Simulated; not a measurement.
# BN: a closer look at a trial structure

This session takes a relaxed cell of BN and sets out to see how the gap depends on the functional.

Method: DFT PBE, scalar-relativistic, plane waves, PAW, unless a step names another level.

1 further run of the same task is left out (it didn't finish).

**1. The structure to begin with**

The structure is monoclinic, space group Cm (No. 8). Conventional cell: a = 4.351 Å, b = 2.512 Å, c = 4.415 Å, α = 90.00°, β = 108.87°, γ = 90.00°. B (site symmetry m) has 3 N at 1.45 Å as nearest neighbours. Around N (site symmetry m) lie 3 B at 1.45 Å.

Cell or atoms stand a little off a more symmetric structure (R3m at a tolerance of 0.3 Å), so results at this geometry aren't those of that ideal crystal.

Coordinates:

```cif
data_structure
_symmetry_space_group_name_H-M 'Cm'
_symmetry_Int_Tables_number 8
_cell_length_a 4.3512
_cell_length_b 2.5122
_cell_length_c 4.4152
_cell_angle_alpha 90.000
_cell_angle_beta 108.869
_cell_angle_gamma 90.000
_cell_volume 45.67
loop_
_atom_site_label
_atom_site_type_symbol
_atom_site_symmetry_multiplicity
_atom_site_Wyckoff_symbol
_atom_site_fract_x
_atom_site_fract_y
_atom_site_fract_z
_atom_site_occupancy
B1 B 2 a 0.49956 0.50000 0.99867 1
N1 N 2 a 0.33287 0.00000 0.99863 1
```

It is the end of an earlier relaxation with the same method, from a distorted copy of a database structure. At a tolerance of 0.02 Å it has space group Cm (No. 8); it has 11.42 Å³/atom, an uncorrected energy of -1.25 eV/atom over the elements and, on its mesh, gap 4.52 eV.

**2. The same geometry with r2SCAN**

The input, input.yaml:

```yaml
crystal:
  lattice:
    - [2.175595694, -1.2560818633, -0.0073497797]
    - [2.175595694, 1.2560818633, -0.0073497797]
    - [-1.4137592606, 0.0, 4.1827195725]
  atoms:
    - { symbol: B, position: [0.0004416291, 0.0004416291, 0.0013278914] }
    - { symbol: "N", position: [0.6671253509, 0.6671253509, 0.0013730586] }
basis:
  ecutwfc: 500
kpoints:
  mp_grid: { grid: [10, 10, 6] }
  band_path:
    path:
      - [[0.0, 0.0, 0.0], [-0.34306625, 0.34306625, 0.0]]
      - [[0.34306625, 0.65693375, 0.0], [0.5, 0.5, 0.0], [0.0, 0.0, 0.0], [0.5, 0.5, -0.5], [0.31340446, 0.68659554, -0.5]]
      - [[-0.31340446, 0.31340446, -0.5], [0.0, 0.0, -0.5], [0.0, 0.0, 0.0]]
      - [[0.0, 0.5, -0.5], [0.0, 0.0, 0.0], [0.0, 0.5, 0.0]]
    npoints: 14
hamiltonian:
  xc: r2scan
scf:
  occupations: { method: gaussian, width: 0.02 }
  n_extra_bands: 6
output:
  forces: true
  stress: true
  eigenvalues: true
  populations: true
  dos: { projected: true, de: 0.02, nscf_kmesh: { grid: [15, 15, 9] } }
  bader: true
  write_density: true
  write_potential: true
  elf: true
  volumetric_format: npy
```

On the command line:

```
dft run input.yaml --threads 1 --pin off --max-ram 2048MiB --backend cpu --events-out ev --progress --plain --runs-dir out
```

The program printed:

```text
Warning: RAYON_NUM_THREADS=1 ignored (pool sized by the plan → 1); use --threads N
scf.n_extra_bands = 6 over 4 filled bands (N_el = 8.0): the run solves 10 bands
Engine: dft, x86_64-unknown-linux-gnu
Pseudopotentials: kind: paw
Pseudopotential: B, paw, valence charge 3, recommended cutoff 500 eV (meta_gga), B.paw
Pseudopotential: N, paw, valence charge 5, recommended cutoff 500 eV (meta_gga), N.paw
Functional definition: r2SCAN
  parameter k0 = 0.174
  parameter k1 = 0.065
  parameter a1 = 4.9479
  exchange = r2scan_x(k0 = k0, k1 = k1, a1 = a1)
  correlation = r2scan_c
Crystal: 2 atoms, lattice volume = 22.834 Å³
Basis set: ecut = 500 eV, 571 PW (Γ), exchange–correlation on 80×80×144 points (64 copies of the dense FFT grid, shifted against one another)
Bands: 10, of which v1, the nominal top of the filled ones, is band 4 counted from 1 (3 counted from 0)
Symmetry: 2 space group operations
Space group: Cm (ITA 8), of the structure as read, at distance tolerance 2.8e-5 Å
k-points: 172 of 600 (time reversal used)
Non-local potential: B, projectors of the file, l = 0: 2, l = 1: 2, l = 2: 1
Non-local potential: N, projectors of the file, l = 0: 2, l = 1: 2, l = 2: 1
PAW form: soft (Blöchl's): semilocal exchange-correlation on the pseudo side does not see the compensation charge
PAW frozen core: B, regenerated for the run's functional (the file was generated under x = pbe(κ = 0.804, μ = 0.2195149727645171), c = pbe(β = 0.06672455060314922))
PAW frozen core: N, regenerated for the run's functional (the file was generated under x = pbe(κ = 0.804, μ = 0.2195149727645171), c = pbe(β = 0.06672455060314922))
PAW one-centre angular grid: B, 302 points (default); XC on 160 Gauss nodes
PAW one-centre angular grid: N, 302 points (default); XC on 160 Gauss nodes
Initial density: superposition of atomic densities (neutral atoms: chi_scale 0, normalization atom), corrected by the library's trained network
Initial wavefunctions: pseudopotential atomic-orbital guess
Functional: x = r2scan, c = r2scan; τ floored in thin density (d = 2e-4 eV/Å³)
SCF iter   1: F=—  HF=-544.034882 eV  |F-HF|=—  |Δ(HF+E_count)|=         —  Δρ=7.78e-3  dr2=8.34e-3  dr2_τ=3.35e-1  ethr=1.77e-3  ⟨swp⟩=5.6  Hψ=11119  notcnv=0  defer=9
preconditioner: auto → none  [insulator: Δε(μ)=4.760 eV  Ē_g=21.368 eV  σ=0.020 eV  W_gap=1.00  n_scr=2 (ndim 8)  ℏωp=22.0 eV  f_vac=0.228  D(μ)=0.00/eV (n_scr^D=0)  ε∞_Penn≈2.1]
SCF iter   2: F=—  HF=-544.102000 eV  |F-HF|=—  |Δ(HF+E_count)|=   6.71e-2  Δρ=5.00e-3  dr2=2.11e-3  dr2_τ=1.60e-4  ethr=1.04e-4  ⟨swp⟩=2.4  Hψ=4659  notcnv=0  defer=248
SCF iter   3: F=—  HF=-544.102147 eV  |F-HF|=—  |Δ(HF+E_count)|=   1.48e-4  Δρ=9.52e-4  dr2=1.75e-4  dr2_τ=6.77e-5  ethr=2.64e-5  ⟨swp⟩=3.1  Hψ=2955  notcnv=0  defer=248
SCF iter   4: F=—  HF=-544.102118 eV  |F-HF|=—  |Δ(HF+E_count)|=   2.94e-5  Δρ=3.13e-4  dr2=1.77e-5  dr2_τ=1.09e-6  ethr=2.19e-6  ⟨swp⟩=2.1  Hψ=2007  notcnv=0  defer=248
SCF iter   5: F=—  HF=-544.102114 eV  |F-HF|=—  |Δ(HF+E_count)|=   3.74e-6  Δρ=1.15e-4  dr2=1.99e-6  dr2_τ=1.68e-7  ethr=2.21e-7  ⟨swp⟩=2.5  Hψ=2183  notcnv=0  defer=248
SCF iter   6: F=—  HF=-544.102115 eV  |F-HF|=—  |Δ(HF+E_count)|=   3.59e-7  Δρ=5.22e-5  dr2=4.16e-7  dr2_τ=7.81e-9  ethr=2.49e-8  ⟨swp⟩=2.0  Hψ=1943  notcnv=0  defer=248
SCF iter   7: F=-544.102115 eV  HF=-544.102115 eV  |F-HF|=8.62e-10  |Δ(HF+E_count)|=   2.50e-8  Δρ=1.29e-5  dr2=2.55e-8  dr2_τ=4.58e-10  ethr=1.25e-9  ⟨swp⟩=12.0  Hψ=11015  notcnv=0
SCF 1 converged in 7 iterations: F = -544.102115 eV  dr2 = 2.55e-8
NSCF: frozen V_eff on 130 k-points
NSCF: frozen V_eff on 544 k-points
SCF converged after 7 iterations
Free energy (F): -544.102115 eV
Harris-Foulkes:  -544.102115 eV  (|F-HF|=8.62e-10)
Internal energy: -544.102115 eV  (E = F + TS)
E sigma→0 (E₀):  -544.102115 eV
Fermi energy:    4.532990 eV
--- Per-component energies (eV) ---
  E_band       = -41.430209
  E_kinetic    = 182.836520
  E_local      = -478.894858  (includes V_loc(G=0)·N_el)
  E_nonlocal   = 56.908308
  E_hartree    = 169.883721
  E_xc         = -90.726835
  E_vxc        = -125.928038  (∫ρ·V_xc dr)
  E_paw        = -209.750778  (= ΣΔE_a)
  E_vpaw       = -23.424552  (= ΣTr[D̂ρ^β])
  E_aug_tail   = 0.000021  (compensation charges beyond the density's cutoff)
  E_vtau       = 7.305929  (kinetic-family band-sum trace: ∫τ·v_τ [+ j·A + Jᵃ·Aᵃ] dr)
  E_ewald      = -174.310207
  E_core_change = -0.048007  (= ΣΔE_core)
  E_smearing   = -0.000000  (= −TS)
  E_closure    = 0.000000  (closes the sum)
  Σ components = -544.102115   (vs F -544.102115, Δ=0.00e0)
--- Forces (eV/Å), atoms counted from 1 ---
  atom   1  B      0.00029560     0.00000000     0.00121358
  atom   2  N     -0.00031463    -0.00000000    -0.00119779
  max |Σ_I F_I| component: 1.90e-5 eV/Å
--- Stress (GPa, compression-positive) ---
       -4.018554       0.000000       0.007998
        0.000000      -4.020256       0.000000
        0.007997       0.000000      -0.834815
  P = ⅓ Tr σ = -2.9579 GPa (-29.579 kbar)
--- Band table (eV; the first three rows and the last of 172) ---
  k-point 0: bands = ["-16.3526", "-2.7615", "0.9072", "0.9074", "6.9137", "14.6211", "14.6219", "15.7531", "16.6683", "24.4868"]
  k-point 1: bands = ["-16.3430", "-2.9278", "0.9068", "0.9070", "7.5408", "14.6185", "14.6190", "15.2742", "16.9298", "22.8300"]
  k-point 2: bands = ["-16.3237", "-3.2327", "0.9059", "0.9062", "9.1137", "14.0915", "14.6134", "14.6135", "17.3684", "20.5351"]
  k-point 171: bands = ["-13.1928", "-6.9354", "-1.9767", "1.4383", "7.8442", "12.5465", "15.1453", "16.3429", "21.1866", "25.2001"]
--- Löwdin populations: 2 sites ---
  site symbol       q [e]
     0      B      2.5433
     1      N      5.3906
  spilling = 0.008260 (of n_electrons = 8.000000)
--- Bader charges: 2 sites ---
  site symbol  charge [e]  shift [e]
     0      B      2.2991     0.0003
     1      N     -2.2991     0.0003
  estimated error of the sums over rays = 2.5e-4 e
```

Run time: 49 s. Hardware: 1 thread of Intel Xeon Platinum 8488C (Sapphire Rapids), shared host; peak memory 0.43 GiB.

Site by site:

```
atom  Löwdin electrons  Bader charge (e)  Bader volume (Å³)
  B1              2.54             +2.30                2.2
  N2              5.39             -2.30               20.3
```

From bands.tsv, the levels nearest the gap at the path's corners, in eV from the valence-band top:

```tsv
point	band 2	band 3	band 4	band 5	band 6
Γ	-5.04	-1.37	-1.37	4.64	12.34
C	-8.12	-7.43	-0.02	5.31	12.76
C2	-8.12	-7.43	-0.02	5.31	12.76
Y2	-9.19	-4.26	-0.98	5.15	10.46
Γ	-5.04	-1.37	-1.37	4.64	12.34
M2	-9.21	-4.25	-0.84	5.57	10.27
D	-8.17	-7.31	-0.10	5.33	12.78
D2	-8.17	-7.31	-0.10	5.33	12.78
A	-5.65	-1.37	-1.37	8.13	10.69
Γ	-5.04	-1.37	-1.37	4.64	12.34
L2	-9.19	-4.26	-0.98	5.13	10.47
Γ	-5.04	-1.37	-1.37	4.64	12.34
V2	-9.21	-4.25	-0.83	5.59	10.26
```

Highest filled and lowest empty level along the path:

```
distance (1/Å)  highest filled (eV)  lowest empty (eV)
          0.00                -1.37               4.64
          0.49                -2.44               5.60
          0.98                -2.27               8.24
          1.47                -0.19               5.59
          1.77                -0.08               5.31
          2.00                -0.45               5.30
          2.22                -0.80               5.22
          2.44                -0.97               5.16
          2.83                -1.79               6.35
          3.26                -3.03               7.07
          3.70                -1.79               5.15
          4.13                -1.42               4.69
          4.55                -2.39               5.77
          4.97                -2.60               7.72
          5.39                -0.94               5.72
          5.69                -0.75               5.58
          5.96                -0.40               5.57
          6.23                -0.03               5.37
          6.43                -0.10               5.33
          6.88                -1.97               6.93
          7.32                -3.24               8.61
          7.77                -1.61               8.23
          8.10                -1.37               7.80
          8.32                -1.37               6.33
          8.53                -1.37               5.10
          8.75                -1.37               4.64
          9.07                -1.80               6.34
          9.51                -3.04               7.09
          9.95                -1.79               5.15
         10.38                -1.42               4.69
         10.80                -2.39               5.76
         11.22                -2.59               7.72
         11.64                -0.94               5.74
```

States per cell in windows of 1 eV, from dos.tsv and pdos.tsv (zero at the valence-band top):

```csv
from,to,total,B 2s,B 2p,N 2p
-7,-6,0.45,0.06,0.08,0.29
-6,-5,0.63,0.05,0.16,0.41
-5,-4,1.04,0.03,0.32,0.67
-4,-3,0.83,0.02,0.24,0.56
-3,-2,0.72,0.01,0.19,0.51
-2,-1,0.67,0.00,0.14,0.53
-1,0,0.44,0.00,0.04,0.40
0,1,0.00,0.00,0.00,0.00
1,2,0.00,0.00,0.00,0.00
2,3,0.00,0.00,0.00,0.00
3,4,0.00,0.00,0.00,0.00
4,5,0.01,0.00,0.00,0.00
5,6,0.69,0.02,0.53,0.06
6,7,0.54,0.02,0.32,0.08
7,8,0.61,0.03,0.30,0.11
8,9,0.23,0.01,0.10,0.05
9,10,0.29,0.04,0.09,0.03
```

Below -7 eV lie 3 or so more states.

Axes a, b and c in the maps are those of this run's conventional cell (a, b, c = 4.351, 2.512, 4.415 Å).

Density in a lattice plane of the grid's cell (edges 4.35 and 2.51 Å, at 0.999 of the third edge), which holds B and N.

Ten even steps from '0' (0.14 e/Å³) to '9' (3.64 e/Å³):
```
012345899985210000001121
211123568864210000112332
211111234543211111234543
210000112332211123568864
210000001121012345899985
210000001110002347999985
210000001121012345899985
210000112332211123568864
211111234543211111234543
211123568864210000112332
012345899985210000001121
002347999985210000001110
```
Columns run along the first of these edges and rows up along the second, over one cell in 24 and 12 even steps from the bottom left corner. Atoms in the plane (fractional): B at (1.00, 0.00), B at (0.50, 0.50), N at (0.33, 0.00), N at (0.83, 0.50).

ELF in the same plane.

Ten even steps from ' ' (0.00) to '@' (0.92):
```
    ==%%@@@@**--::==**%%##++::    ..::--++++==::
==::==**%%%%##**##%%@@@@%%++::..::--++**%%@@@@##
##==--==++**####%%@@@@@@##==--==++**####%%@@@@@@
%%++::..::--++**%%@@@@##==::==**%%%%##**##%%@@@@
##++::    ..::--++++==::    ==%%@@@@**--::==**%%
##++::      ..::::::..      ++@@@@@@**::  ..++##
##++::    ..::--++++==::    ==%%@@@@**--::==**%%
%%++::..::--++**%%@@@@##==::==**%%%%##**##%%@@@@
##==--==++**####%%@@@@@@##==--==++**####%%@@@@@@
==::==**%%%%##**##%%@@@@%%++::..::--++**%%@@@@##
    ==%%@@@@**--::==**%%##++::    ..::--++++==::
    ++@@@@@@**::  ..++####++::      ..::::::..  
```
Columns run along the first of these edges and rows up along the second, over one cell in 24 and 12 even steps from the bottom left corner. Atoms in the plane (fractional): B at (1.00, 0.00), B at (0.50, 0.50), N at (0.33, 0.00), N at (0.83, 0.50).

Both are smooth fields of the valence electrons: close to the nuclei they are not physical.

Maxima of ELF outside the ion cores: 0.93 on the N–B line, 0.8 Å from N; 0.92 on the B–N line, 0.7 Å from B.

(Continued in part 2 of 2.)
